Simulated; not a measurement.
# C2H9InOSi: a spread of methods and bases

How do the results and run time of C2H9InOSi respond when the settings are drawn wide?

Program: an electronic-structure code, Gaussian basis. Level of theory: the settings change from run to run. These are calculated values, not measurements.

## (1) The geometry

The structure was relaxed beforehand with PBE0-D4 in a triple-zeta def2 set. In takes a core potential in def2 sets; no spin-orbit term is included.

14 atoms, charge 0, spin multiplicity 1.

Atoms are counted from 1 here; the program's logs count them from 0.

Bond lengths: C1–C2 1.522 Å, C1–H6 1.092 Å, C1–H7 1.095 Å, C1–H8 1.092 Å, C2–In3 2.149 Å, C2–H9 1.094 Å, C2–H10 1.094 Å, In3–O4 2.004 Å, In3–H11 1.708 Å, O4–Si5 1.615 Å, Si5–H12 1.490 Å, Si5–H13 1.495 Å, Si5–H14 1.495 Å. Angles: C2–C1–H6 112.0°, C2–C1–H7 111.1°, C2–C1–H8 112.0°, H6–C1–H7 107.3°, H6–C1–H8 106.9°, H7–C1–H8 107.3°, C1–C2–In3 113.9°, C1–C2–H9 111.4°, C1–C2–H10 111.4°, In3–C2–H9 106.9°, In3–C2–H10 106.9°, H9–C2–H10 105.9°, C2–In3–O4 111.7°, C2–In3–H11 140.0°, O4–In3–H11 108.3°, In3–O4–Si5 145.3°, O4–Si5–H12 110.5°, O4–Si5–H13 112.1° and more.

## (2) PBE-QIDH/def2-mTZVP

This run has multiplicity 3, density fitting with def2-universal-jkfit.

in.yaml

```yaml
crystal:
  periodic: [false, false, false]
  atoms:
    - {symbol: C, position_ang: [0.148967, 0.385031, 1.618373]}
    - {symbol: C, position_ang: [0.027507, -1.126049, 1.487507]}
    - {symbol: In, position_ang: [-0.173822, -1.811272, -0.539022]}
    - {symbol: O, position_ang: [-0.165562, -0.287979, -1.841164]}
    - {symbol: Si, position_ang: [-0.053344, 1.314499, -2.010487]}
    - {symbol: H, position_ang: [1.022020, 0.772869, 1.088665]}
    - {symbol: H, position_ang: [0.246006, 0.682849, 2.667296]}
    - {symbol: H, position_ang: [-0.723640, 0.902534, 1.213338]}
    - {symbol: H, position_ang: [-0.838082, -1.505849, 2.038297]}
    - {symbol: H, position_ang: [0.899119, -1.634610, 1.909902]}
    - {symbol: H, position_ang: [-0.342634, -3.267349, -1.416526]}
    - {symbol: H, position_ang: [-0.127419, 1.693822, -3.449908]}
    - {symbol: H, position_ang: [-1.153591, 2.033353, -1.297193]}
    - {symbol: H, position_ang: [1.234474, 1.848151, -1.469087]}
basis:
  gaussian: {orbitals: def2-mTZVP, fitting: {mean_field: def2-universal-jkfit}}
magnetization: {spin_polarized: true, initial_magnetization: 2}
hamiltonian: {xc: {name: PBE-QIDH}}
output: {forces: true}
```

On the command line:

```console
$ dft run in.yaml --threads 2 --pin off --events-out ev --progress --plain --max-ram 32768MiB --backend cpu
```

Log, shortened:

```text
Functional definition: PBE-QIDH
  name "PBE-QIDH"
  cite "Brémond, Sancho-García, Pérez-Jiménez & Adamo, J. Chem. Phys. 141, 031101 (2014) doi:10.1063/1.4890314"
  cite "Perdew, Burke & Ernzerhof, Phys. Rev. Lett. 77, 3865 (1996) doi:10.1103/PhysRevLett.77.3865"
[...]
735 factors; integrals over basis functions are off by at most 8.7e-1 eV
[...]
mean field -17289.69711604 eV, -635.3846496370 hartree, gradient 2.8e-6 eV, S^2 2.010459; 6 other end points of the search recorded, 0 dependent functions left out
12 core orbitals not correlated: weight in the atoms' cores, before any rotation towards them, 1.000 or more for the frozen orbitals, at most 0.000 for the correlated occupied ones
reference -17289.69713835 eV, -635.3846504568 hartree; 21, 19 occupied and 114, 116 virtual orbitals, 735 factors
second order -20.97778213 eV of doubles, -0.00000000 eV of singles
[...]
Total energy: -17296.68973240 eV, -635.6416235482 hartree
Atom 0 at     0.148967     0.385031     1.618373 Å, force    -0.113429    -0.312404    -1.276886 eV/Å
Atom 1 at     0.027507    -1.126049     1.487507 Å, force     0.413055     1.535565     4.136513 eV/Å
Atom 2 at    -0.173822    -1.811272    -0.539022 Å, force    -0.222098    -0.723432    -2.367484 eV/Å
Atom 3 at    -0.165562    -0.287979    -1.841164 Å, force     0.023136     0.232449     0.141476 eV/Å
Atom 4 at    -0.053344     1.314499    -2.010487 Å, force     0.033211     0.459947    -0.062164 eV/Å
Atom 5 at     1.022020     0.772869     1.088665 Å, force    -0.070489    -0.132477     0.172745 eV/Å
Atom 6 at     0.246006     0.682849     2.667296 Å, force    -0.025157    -0.382967     0.054223 eV/Å
Atom 7 at    -0.723640     0.902534     1.213338 Å, force     0.073836    -0.142802     0.165107 eV/Å
Atom 8 at    -0.838082    -1.505849     2.038297 Å, force    -0.178088    -0.022807    -0.772705 eV/Å
Atom 9 at     0.899119    -1.634610     1.909902 Å, force     0.058854    -0.041296    -0.791504 eV/Å
Atom 10 at    -0.342634    -3.267349    -1.416526 Å, force     0.020745    -0.235111     0.516153 eV/Å
Atom 11 at    -0.127419     1.693822    -3.449908 Å, force    -0.000075    -0.111100     0.129287 eV/Å
Atom 12 at    -1.153591     2.033353    -1.297193 Å, force     0.093145    -0.069304    -0.029449 eV/Å
Atom 13 at     1.234474     1.848151    -1.469087 Å, force    -0.106646    -0.054260    -0.015311 eV/Å
Dipole moment:     0.088261     0.093526     1.093358 e Å
```

Wall time 41 s (2 threads of AMD EPYC 7R13, shared host).

Largest force 4.432 eV/Å, dipole 5.29 D, ⟨S²⟩ 2.010.

## (3) B2GP-PLYP/STO-3G

Options: high accuracy, the search for lower states set to light.

Edit in.yaml of step 2 so:

```diff
@@ -18,5 +18,5 @@
 basis:
-  gaussian: {orbitals: def2-mTZVP, fitting: {mean_field: def2-universal-jkfit}}
-magnetization: {spin_polarized: true, initial_magnetization: 2}
-hamiltonian: {xc: {name: PBE-QIDH}}
-output: {forces: true}
+  gaussian: {orbitals: STO-3G}
+hamiltonian: {xc: {name: B2GP-PLYP}}
+accuracy: high
+scf: {lower_state_search: light}
```

Launched as before.

Log, shortened:

```text
Functional definition: B2GP-PLYP
  name "B2GP-PLYP"
  cite "Karton, Tarnopolsky, Lamère, Schatz & Martin, J. Phys. Chem. A 112, 12868 (2008) doi:10.1021/jp801805p"
  cite "Becke, Phys. Rev. A 38, 3098 (1988) doi:10.1103/PhysRevA.38.3098"
  cite "Lee, Yang & Parr, Phys. Rev. B 37, 785 (1988) doi:10.1103/PhysRevB.37.785"
[...]
1258 factors; integrals over basis functions are off by at most 2.9e-8 eV
[...]
mean field -166660.82027218 eV, -6124.6721782414 hartree, gradient 8.8e-8 eV, S^2 0.000000; 0 other end points of the search recorded, 0 dependent functions left out
26 core orbitals not correlated: weight in the atoms' cores, before any rotation towards them, 1.000 or more for the frozen orbitals, at most 0.000 for the correlated occupied ones
reference -166660.82029212 eV, -6124.6721789742 hartree; 20, 20 occupied and 14, 14 virtual orbitals, 1258 factors
second order -7.37546896 eV of doubles, -0.00000000 eV of singles
Total energy: -166663.47546095 eV, -6124.7697546288 hartree
```

Run time: 4.6 s. Hardware: 2 threads of AMD EPYC 7R13, shared host.

## (4) B3LYP5/def2-TZVPD

Set apart from the defaults: charge -1, multiplicity 2, atoms shaken by 0.08 Å, a point charge of 2.00 e beside it.

in.yaml

```yaml
crystal:
  periodic: [false, false, false]
  atoms:
    - {symbol: C, position_ang: [0.096195, 0.382859, 1.773004]}
    - {symbol: C, position_ang: [0.006605, -1.061333, 1.437739]}
    - {symbol: In, position_ang: [-0.095661, -1.902342, -0.474094]}
    - {symbol: O, position_ang: [-0.120227, -0.334343, -1.934832]}
    - {symbol: Si, position_ang: [-0.129375, 1.300039, -2.040370]}
    - {symbol: H, position_ang: [0.906162, 0.791475, 1.142082]}
    - {symbol: H, position_ang: [0.279121, 0.667651, 2.564652]}
    - {symbol: H, position_ang: [-0.706980, 0.904290, 1.215866]}
    - {symbol: H, position_ang: [-0.846240, -1.647436, 2.119636]}
    - {symbol: H, position_ang: [0.812696, -1.510382, 1.893114]}
    - {symbol: H, position_ang: [-0.475216, -3.434645, -1.406076]}
    - {symbol: H, position_ang: [-0.282164, 1.735819, -3.539842]}
    - {symbol: H, position_ang: [-1.044627, 2.049496, -1.379025]}
    - {symbol: H, position_ang: [1.369493, 1.867331, -1.437260]}
basis:
  gaussian: {orbitals: def2-TZVPD, point_charges: [{charge: 2.00, position_ang: [5.943, 0.251, 0.933]}]}
total_charge: -1
magnetization: {spin_polarized: true, initial_magnetization: 1}
hamiltonian: {xc: {name: B3LYP5}}
```

On the command line:

```console
$ dft run in.yaml --threads 2 --pin off --events-out ev --progress --plain --max-ram 32768MiB --backend cuda --devices 0, --max-vram 18GiB
```

Log, shortened:

```text
Functional definition: B3LYP5
  name "B3LYP5"
  cite "Stephens, Devlin, Chabalowski & Frisch, J. Phys. Chem. 98, 11623 (1994) doi:10.1021/j100096a001"
  cite "Becke, Phys. Rev. A 38, 3098 (1988) doi:10.1103/PhysRevA.38.3098"
  cite "Lee, Yang & Parr, Phys. Rev. B 37, 785 (1988) doi:10.1103/PhysRevB.37.785"
  cite "Vosko, Wilk & Nusair, Can. J. Phys. 58, 1200 (1980) doi:10.1139/p80-159"
[...]
1786 factors; their error is unknown
[...]
a density is far from that of the atoms, so the factors are made again for it
2260 factors; integrals over basis functions are off by at most 1.1e-3 eV
mean field -17322.79369088 eV, -636.6009263285 hartree, gradient 3.2e-5 eV, S^2 0.750078; 0 other end points of the search recorded, 0 dependent functions left out
reference -17322.79401159 eV, -636.6009381143 hartree; 33, 32 occupied and 261, 262 virtual orbitals, 2260 factors
Total energy: -17322.79401159 eV, -636.6009381143 hartree
```

Wall time 12 s (1 × H100 (card shared with other runs) with 2 threads of AMD EPYC 7R13, shared host); peak host memory 0.93 GiB.

⟨S²⟩ 0.750.

## (5) B2GP-PLYP/def2-mTZVP

Options: charge +1, multiplicity 2.

in.yaml

```yaml
crystal:
  periodic: [false, false, false]
  atoms:
    - {symbol: C, position_ang: [0.148967, 0.385031, 1.618373]}
    - {symbol: C, position_ang: [0.027507, -1.126049, 1.487507]}
    - {symbol: In, position_ang: [-0.173822, -1.811272, -0.539022]}
    - {symbol: O, position_ang: [-0.165562, -0.287979, -1.841164]}
    - {symbol: Si, position_ang: [-0.053344, 1.314499, -2.010487]}
    - {symbol: H, position_ang: [1.022020, 0.772869, 1.088665]}
    - {symbol: H, position_ang: [0.246006, 0.682849, 2.667296]}
    - {symbol: H, position_ang: [-0.723640, 0.902534, 1.213338]}
    - {symbol: H, position_ang: [-0.838082, -1.505849, 2.038297]}
    - {symbol: H, position_ang: [0.899119, -1.634610, 1.909902]}
    - {symbol: H, position_ang: [-0.342634, -3.267349, -1.416526]}
    - {symbol: H, position_ang: [-0.127419, 1.693822, -3.449908]}
    - {symbol: H, position_ang: [-1.153591, 2.033353, -1.297193]}
    - {symbol: H, position_ang: [1.234474, 1.848151, -1.469087]}
basis:
  gaussian: {orbitals: def2-mTZVP}
total_charge: 1
magnetization: {spin_polarized: true, initial_magnetization: 1}
hamiltonian: {xc: {name: B2GP-PLYP}}
output: {forces: true}
```

On the command line:

```console
$ dft run in.yaml --threads 2 --pin off --events-out ev --progress --plain --max-ram 32768MiB --backend cpu
```

Log, shortened:

```text
Functional definition: B2GP-PLYP
  name "B2GP-PLYP"
  cite "Karton, Tarnopolsky, Lamère, Schatz & Martin, J. Phys. Chem. A 112, 12868 (2008) doi:10.1021/jp801805p"
  cite "Becke, Phys. Rev. A 38, 3098 (1988) doi:10.1103/PhysRevA.38.3098"
  cite "Lee, Yang & Parr, Phys. Rev. B 37, 785 (1988) doi:10.1103/PhysRevB.37.785"
[...]
1508 factors; integrals over basis functions are off by at most 1.1e-3 eV
[...]
mean field -17284.87244447 eV, -635.2073462268 hartree, gradient 4.5e-6 eV, S^2 0.795114; 6 other end points of the search recorded, 0 dependent functions left out
12 core orbitals not correlated: weight in the atoms' cores, before any rotation towards them, 1.000 or more for the frozen orbitals, at most 0.000 for the correlated occupied ones
reference -17284.87260353 eV, -635.2073520723 hartree; 20, 19 occupied and 115, 116 virtual orbitals, 1508 factors
[...]
Atom 4 at    -0.053344     1.314499    -2.010487 Å, force    -0.002845     0.336562    -0.339552 eV/Å
Atom 5 at     1.022020     0.772869     1.088665 Å, force    -0.010097    -0.033628     0.280429 eV/Å
Atom 6 at     0.246006     0.682849     2.667296 Å, force    -0.013531    -0.532729     0.376199 eV/Å
Atom 7 at    -0.723640     0.902534     1.213338 Å, force     0.043889    -0.037445     0.278483 eV/Å
Atom 8 at    -0.838082    -1.505849     2.038297 Å, force    -0.497820    -0.366551    -0.963380 eV/Å
Atom 9 at     0.899119    -1.634610     1.909902 Å, force     0.292344    -0.423985    -1.019708 eV/Å
Atom 10 at    -0.342634    -3.267349    -1.416526 Å, force     0.014787    -0.560878     0.724910 eV/Å
Atom 11 at    -0.127419     1.693822    -3.449908 Å, force     0.011447    -0.024610     0.178979 eV/Å
Atom 12 at    -1.153591     2.033353    -1.297193 Å, force     0.100305    -0.116093     0.016062 eV/Å
Atom 13 at     1.234474     1.848151    -1.469087 Å, force    -0.111894    -0.099787     0.031504 eV/Å
Dipole moment:     0.071496    -0.869080     1.776642 e Å
```

Wall time 46 s (2 threads of AMD EPYC 7R13, shared host); peak memory 0.95 GiB.

Largest force 6.233 eV/Å, ⟨S²⟩ 0.795.

[end of part 1 of 2]
